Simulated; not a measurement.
# Be2H (doublet): wave-function methods side by side at distance Be1–H3 = 1.878 Å, cc-pVDZ, part 2 of 2

Gaussian basis; cc-pVDZ, core rule «outside noble gas», up to 2 orbitals frozen. Earlier steps stand in the parts before.

**9. CASSCF and MRCISD+Q, 3 electrons in 3 orbitals**

in.yaml

```yaml
crystal:
  periodic: [false, false, false]
  atoms:
    - {symbol: Be, position_ang: [0.000000, 0.000000, 0.090096]}
    - {symbol: Be, position_ang: [0.000000, 0.000000, -2.058193]}
    - {symbol: H, position_ang: [0.000000, 0.000000, 1.968096]}
basis:
  gaussian: {orbitals: cc-pVDZ}
magnetization: {spin_polarized: false, initial_magnetization: 1}
correlation: {method: fic_mrcisd_q, electrons: outside_noble_gas, active_space: {window: {electrons: 3, orbitals: 3}}}
```

The run is started by

```sh
$ dft run in.yaml --threads 1 --pin off --events-out ev --progress --plain --max-ram 2393MiB
```

Standard output (excerpt; [...] marks lines left out):

```text
Functional definition: HF
  name "HF"
  cite "Fock, Z. Phys. 61, 126 (1930) doi:10.1007/BF01340294"
  parent pbe
[...]
302 factors; integrals over basis functions are off by at most 1.4e-3 eV
[...]
mean field -808.82498619 eV, -29.7237700014 hartree, gradient 1.3e-6 eV, S^2 0.750000; 4 other end points of the search recorded, 0 dependent functions left out
reference -808.82498619 eV, -29.7237700014 hartree; 5, 4 occupied and 28, 29 virtual orbitals, 302 factors
state -809.41929954 eV, -29.7456106142 hartree
contracted CI cycle   1: correlation 0.00000000 eV, 0.0000000000 hartree, residual 7.21e0 eV
contracted CI cycle   2: correlation -1.52139766 eV, -0.0559103328 hartree, residual 1.53e0 eV
contracted CI cycle   3: correlation -1.60174833 eV, -0.0588631653 hartree, residual 5.14e-1 eV
contracted CI cycle   4: correlation -1.61187442 eV, -0.0592352924 hartree, residual 2.00e-1 eV
[...]
contracted CI cycle   3: correlation -1.80817464 eV, -0.0664491924 hartree, residual 6.62e-1 eV
contracted CI cycle   4: correlation -1.82355721 eV, -0.0670144915 hartree, residual 2.79e-1 eV
contracted CI cycle   5: correlation -1.82599286 eV, -0.0671039999 hartree, residual 1.03e-1 eV
contracted CI cycle   6: correlation -1.82636007 eV, -0.0671174947 hartree, residual 4.03e-2 eV
contracted CI cycle   7: correlation -1.82641211 eV, -0.0671194071 hartree, residual 1.48e-2 eV
contracted CI cycle   8: correlation -1.82642036 eV, -0.0671197102 hartree, residual 6.61e-3 eV
contracted CI cycle   9: correlation -1.82642180 eV, -0.0671197633 hartree, residual 2.73e-3 eV
contracted CI cycle  10: correlation -1.82642205 eV, -0.0671197724 hartree, residual 1.02e-3 eV
state -809.15002406 eV, -29.7357149228 hartree; corrected -811.11530024 eV, -29.8079374903 hartree
state -809.41929954 eV, -29.7456106142 hartree; corrected -811.15204431 eV, -29.8092878097 hartree
Total energy: -811.15204431 eV, -29.8092878097 hartree
```

Wall time 0.78 s (1 thread of Arm Neoverse V1, shared host).

From the report: 9 determinants; active occupations 1.94, 1.00, 0.06.

**10. CASSCF and NEVPT2, 3 electrons in 3 orbitals**

Edit in.yaml of step 9 so:

```diff
@@ -9,2 +9,2 @@
 magnetization: {spin_polarized: false, initial_magnetization: 1}
-correlation: {method: fic_mrcisd_q, electrons: outside_noble_gas, active_space: {window: {electrons: 3, orbitals: 3}}}
+correlation: {method: sc_nevpt2, electrons: outside_noble_gas, active_space: {window: {electrons: 3, orbitals: 3}}}
```

Launched as before.

Standard output (excerpt; [...] marks lines left out):

```text
Functional definition: HF
  name "HF"
  cite "Fock, Z. Phys. 61, 126 (1930) doi:10.1007/BF01340294"
  parent pbe
[...]
302 factors; integrals over basis functions are off by at most 1.4e-3 eV
[...]
mean field -808.82498619 eV, -29.7237700014 hartree, gradient 1.3e-6 eV, S^2 0.750000; 4 other end points of the search recorded, 0 dependent functions left out
reference -808.82498619 eV, -29.7237700014 hartree; 5, 4 occupied and 28, 29 virtual orbitals, 302 factors
state -809.41929954 eV, -29.7456106142 hartree
state -809.41929954 eV, -29.7456106142 hartree; corrected -810.49332077 eV, -29.7850801662 hartree
state -809.15002406 eV, -29.7357149228 hartree
state -809.15002406 eV, -29.7357149228 hartree; corrected -810.36417016 eV, -29.7803339687 hartree
state -809.41929954 eV, -29.7456106142 hartree; corrected -810.49332077 eV, -29.7850801662 hartree
Total energy: -810.49332077 eV, -29.7850801662 hartree
```

It took 0.36 s on 1 thread of Arm Neoverse V1, shared host.

From the report: 9 determinants; active occupations 1.94, 1.00, 0.06.

**11. CASSCF and MRCISD+Q, 5 electrons in 9 orbitals**

Edit in.yaml of step 10 so:

```diff
@@ -9,2 +9,2 @@
 magnetization: {spin_polarized: false, initial_magnetization: 1}
-correlation: {method: sc_nevpt2, electrons: outside_noble_gas, active_space: {window: {electrons: 3, orbitals: 3}}}
+correlation: {method: fic_mrcisd_q, electrons: outside_noble_gas, active_space: {window: {electrons: 5, orbitals: 9}, shells: [{species: Be, l: s, shell: 2}, {species: Be, l: p, shell: 2}, {species: H, l: s, shell: 1}]}}
```

Launched as before.

Standard output (excerpt; [...] marks lines left out):

```text
Functional definition: HF
  name "HF"
  cite "Fock, Z. Phys. 61, 126 (1930) doi:10.1007/BF01340294"
  parent pbe
[...]
568 factors; integrals over basis functions are off by at most 2.0e-7 eV
[...]
mean field -808.82504190 eV, -29.7237720486 hartree, gradient 1.8e-6 eV, S^2 0.750000; 4 other end points of the search recorded, 0 dependent functions left out
reference -808.82504190 eV, -29.7237720486 hartree; 5, 4 occupied and 28, 29 virtual orbitals, 568 factors
state -810.44336841 eV, -29.7832444509 hartree
contracted CI cycle   1: correlation 0.00000000 eV, 0.0000000000 hartree, residual 5.29e0 eV
contracted CI cycle   2: correlation -0.61877019 eV, -0.0227393851 hartree, residual 1.27e0 eV
contracted CI cycle   3: correlation -0.65722789 eV, -0.0241526795 hartree, residual 3.46e-1 eV
contracted CI cycle   4: correlation -0.65981193 eV, -0.0242476414 hartree, residual 8.40e-2 eV
contracted CI cycle   5: correlation -0.65996486 eV, -0.0242532612 hartree, residual 2.58e-2 eV
contracted CI cycle   6: correlation -0.65997793 eV, -0.0242537416 hartree, residual 7.43e-3 eV
contracted CI cycle   7: correlation -0.65997914 eV, -0.0242537862 hartree, residual 2.30e-3 eV
contracted CI cycle   8: correlation -0.65997927 eV, -0.0242537907 hartree, residual 7.19e-4 eV
state -810.44336841 eV, -29.7832444509 hartree; corrected -811.11681965 eV, -29.8079933274 hartree
Total energy: -811.11681965 eV, -29.8079933274 hartree
Checks for a lower state left out: starts, orbital_swaps
```

Wall time 5 s (1 thread of Arm Neoverse V1, shared host); peak memory 0.32 GiB.

From the report: 760 determinants; active occupations 1.94, 1.90, 0.98, 0.06, 0.04, 0.04, 0.01, 0.01, 0.01.

**12. CASSCF and NEVPT4(SD), 5 electrons in 9 orbitals**

in.yaml

```yaml
crystal:
  periodic: [false, false, false]
  atoms:
    - {symbol: Be, position_ang: [0.000000, 0.000000, 0.090096]}
    - {symbol: Be, position_ang: [0.000000, 0.000000, -2.058193]}
    - {symbol: H, position_ang: [0.000000, 0.000000, 1.968096]}
basis:
  gaussian: {orbitals: cc-pVDZ}
magnetization: {spin_polarized: false, initial_magnetization: 1}
correlation: {method: fic_nevpt4_sd, electrons: outside_noble_gas, active_space: {window: {electrons: 5, orbitals: 9}, shells: [{species: Be, l: s, shell: 2}, {species: Be, l: p, shell: 2}, {species: H, l: s, shell: 1}]}}
```

The command is unchanged.

Standard output:

```text
Functional definition: HF
  name "HF"
  cite "Fock, Z. Phys. 61, 126 (1930) doi:10.1007/BF01340294"
  parent pbe
  exchange = exact_x
  correlation = 0
568 factors; integrals over basis functions are off by at most 2.0e-7 eV
mean field evaluation 1: about -806.9850 eV, gradient 8.1e0 eV
mean field evaluation 2: about -807.0110 eV, gradient 8.3e0 eV
mean field evaluation 4: about -808.6988 eV, gradient 1.9e0 eV
mean field evaluation 8: about -808.8229 eV, gradient 2.4e-1 eV
mean field evaluation 16: about -808.0187 eV, gradient 2.8e0 eV
mean field evaluation 32: about -808.5942 eV, gradient 3.4e0 eV
mean field -808.82504190 eV, -29.7237720486 hartree, gradient 1.8e-6 eV, S^2 0.750000; 4 other end points of the search recorded, 0 dependent functions left out
reference -808.82504190 eV, -29.7237720486 hartree; 5, 4 occupied and 28, 29 virtual orbitals, 568 factors
state -810.44336841 eV, -29.7832444509 hartree
state -810.44336841 eV, -29.7832444509 hartree; corrected -811.06895479 eV, -29.8062343262 hartree
Total energy: -811.06895479 eV, -29.8062343262 hartree
Checks for a lower state left out: starts, orbital_swaps
```

It took 4.8 s on 1 thread of Arm Neoverse V1, shared host; peak memory 0.32 GiB.

From the report: 760 determinants; active occupations 1.94, 1.90, 0.98, 0.06, 0.04, 0.04, 0.01, 0.01, 0.01.

**13. CASSCF and NEVPT2, 5 electrons in 9 orbitals**

in.yaml

```yaml
crystal:
  periodic: [false, false, false]
  atoms:
    - {symbol: Be, position_ang: [0.000000, 0.000000, 0.090096]}
    - {symbol: Be, position_ang: [0.000000, 0.000000, -2.058193]}
    - {symbol: H, position_ang: [0.000000, 0.000000, 1.968096]}
basis:
  gaussian: {orbitals: cc-pVDZ}
magnetization: {spin_polarized: false, initial_magnetization: 1}
correlation: {method: sc_nevpt2, electrons: outside_noble_gas, active_space: {window: {electrons: 5, orbitals: 9}, shells: [{species: Be, l: s, shell: 2}, {species: Be, l: p, shell: 2}, {species: H, l: s, shell: 1}]}}
```

Launched as before.

Standard output:

```text
Functional definition: HF
  name "HF"
  cite "Fock, Z. Phys. 61, 126 (1930) doi:10.1007/BF01340294"
  parent pbe
  exchange = exact_x
  correlation = 0
568 factors; integrals over basis functions are off by at most 2.0e-7 eV
mean field evaluation 1: about -806.9850 eV, gradient 8.1e0 eV
mean field evaluation 2: about -807.0110 eV, gradient 8.3e0 eV
mean field evaluation 4: about -808.6988 eV, gradient 1.9e0 eV
mean field evaluation 8: about -808.8229 eV, gradient 2.4e-1 eV
mean field evaluation 16: about -808.0187 eV, gradient 2.8e0 eV
mean field evaluation 32: about -808.5942 eV, gradient 3.4e0 eV
mean field -808.82504190 eV, -29.7237720486 hartree, gradient 1.8e-6 eV, S^2 0.750000; 4 other end points of the search recorded, 0 dependent functions left out
reference -808.82504190 eV, -29.7237720486 hartree; 5, 4 occupied and 28, 29 virtual orbitals, 568 factors
state -810.44336841 eV, -29.7832444509 hartree
state -810.44336841 eV, -29.7832444509 hartree; corrected -810.87275036 eV, -29.7990239466 hartree
Total energy: -810.87275036 eV, -29.7990239466 hartree
Checks for a lower state left out: starts, orbital_swaps
```

It took 2.8 s on 1 thread of Arm Neoverse V1, shared host.

From the report: 760 determinants; active occupations 1.94, 1.90, 0.98, 0.06, 0.04, 0.04, 0.01, 0.01, 0.01.

**14. Full CI**

in.yaml

```yaml
crystal:
  periodic: [false, false, false]
  atoms:
    - {symbol: Be, position_ang: [0.000000, 0.000000, 0.090096]}
    - {symbol: Be, position_ang: [0.000000, 0.000000, -2.058193]}
    - {symbol: H, position_ang: [0.000000, 0.000000, 1.968096]}
basis:
  gaussian: {orbitals: cc-pVDZ}
magnetization: {spin_polarized: false, initial_magnetization: 1}
correlation: {method: fci, electrons: outside_noble_gas}
```

Launched as before.

Standard output (excerpt; [...] marks lines left out):

```text
Functional definition: HF
  name "HF"
  cite "Fock, Z. Phys. 61, 126 (1930) doi:10.1007/BF01340294"
  parent pbe
[...]
568 factors; integrals over basis functions are off by at most 2.0e-7 eV
[...]
mean field -808.82504190 eV, -29.7237720486 hartree, gradient 1.8e-6 eV, S^2 0.750000; 4 other end points of the search recorded, 0 dependent functions left out
[...]
2 core orbitals not correlated: weight in the atoms' cores, before any rotation towards them, 1.000 or more for the frozen orbitals, at most 0.000 for the correlated occupied ones
reference -808.82504190 eV, -29.7237720486 hartree; 3, 2 occupied and 28, 29 virtual orbitals, 568 factors
state -811.13479568 eV, -29.8086539343 hartree
Total energy: -811.13479568 eV, -29.8086539343 hartree
```

It took 6.5 s on 1 thread of Arm Neoverse V1, shared host.

From the report: 528,487 determinants, symmetry A1.

**15. How many determinants matter**

Natural occupations of the FCI state about the gap (report; correlated orbitals 1 to 10): 1.925, 1.890, 0.980, 0.054, 0.040, 0.040, 0.013, 0.012, 0.012, 0.008. The count of effectively unpaired electrons, Σ n²(2 − n)², is 1.09; a single determinant of this spin has 1.

**16. Misses and costs**

The yardstick is full CI for this spin, exact in this basis with these frozen cores. Rows without a time are mean-field rows or come out of runs for another level: lower rungs of the coupled-cluster runs, CASSCF and MRCISD of the multireference runs, or the Hartree-Fock search.

Differences are taken before rounding.

```csv
method,energy from the lowest ROHF (meV),from FCI (meV),time
ROHF,0.0,+2309.8,
UHF,-25.6,+2284.2,
RMP2,-1548.5,+761.3,
UMP2,-1557.4,+752.4,
CISD,-2147.6,+162.2,0.75 s
RCCSD,-2235.2,+74.6,
UCCSD,-2238.3,+71.5,
RCCSD(T),-2284.6,+25.2,0.75 s
UCCSD(T),-2285.6,+24.2,0.84 s
BCCD(T),-2285.8,+24.0,0.9 s
RCCSDT,-2306.5,+3.3,
UCCSDT,-2306.7,+3.1,
RCCSDT(Q),-2308.6,+1.2,3.5 s
UCCSDT(Q),-2308.8,+1.0,3.5 s
CASSCF pair,-594.3,+1715.5,
NEVPT2 pair,-1668.3,+641.5,0.36 s
MRCISD pair,-2208.0,+101.9,
MRCISD+Q pair,-2327.1,-17.2,0.78 s
CASSCF valence,-1618.4,+691.4,
NEVPT2 valence,-2047.8,+262.0,2.8 s
NEVPT4(SD) valence,-2244.0,+65.8,4.8 s
MRCISD valence,-2278.4,+31.4,
MRCISD+Q valence,-2291.8,+18.0,5 s
FCI,-2309.8,0,6.5 s
```

Among the levels timed on like hardware and quicker than the yardstick, those that no quicker one beats, quickest first: NEVPT2 pair (0.36 s, +641.5 meV); RCCSD(T) (0.75 s, +25.2 meV); MRCISD+Q pair (0.78 s, -17.2 meV); UCCSDT(Q) (3.5 s, +1.0 meV). 

**17. Results**

The summary covers parts 1 to 2.

| quantity | value |
| --- | --- |
| FCI from the ROHF energy | -2.3098 eV |
| RMP2 from FCI | +761.3 meV |
| UMP2 from FCI | +752.4 meV |
| RCCSD from FCI | +74.6 meV |
| RCCSD(T) from FCI | +25.2 meV |
| UCCSD(T) from FCI | +24.2 meV |
| RCCSDT(Q) from FCI | +1.2 meV |
| UCCSDT(Q) from FCI | +1.0 meV |
| NEVPT2 pair from FCI | +641.5 meV |
| MRCISD+Q pair from FCI | -17.2 meV |
| NEVPT2 valence from FCI | +262.0 meV |
| levels within 1 kcal/mol (43 meV) | RCCSD(T), UCCSD(T), BCCD(T), RCCSDT, UCCSDT, RCCSDT(Q), UCCSDT(Q), MRCISD+Q pair, MRCISD valence, MRCISD+Q valence |
| T1 diagnostic | 0.031 |
| effectively unpaired electrons | 1.09 |

In words: RCCSD(T) misses by +25.2 meV, 1.1 % of the correlation energy. MRCISD+Q pair falls below full CI: the +Q correction isn't variational, and the cores differ from full CI's. One determinant dominates. Of the multireference levels listed MRCISD+Q pair comes nearest in total energy (-17.2 meV), which doesn't show that its space is the better one. These misses are within one basis, not against nature; the frozen cores of restricted and unrestricted runs differ, which can shift their rows.

Levels on UHF freeze UHF's core orbitals, full CI those of ROHF, so the U rows can settle a little off it for that reason alone.

With open shells the CI space here admits some higher excitations, so it is larger than plain CISD.
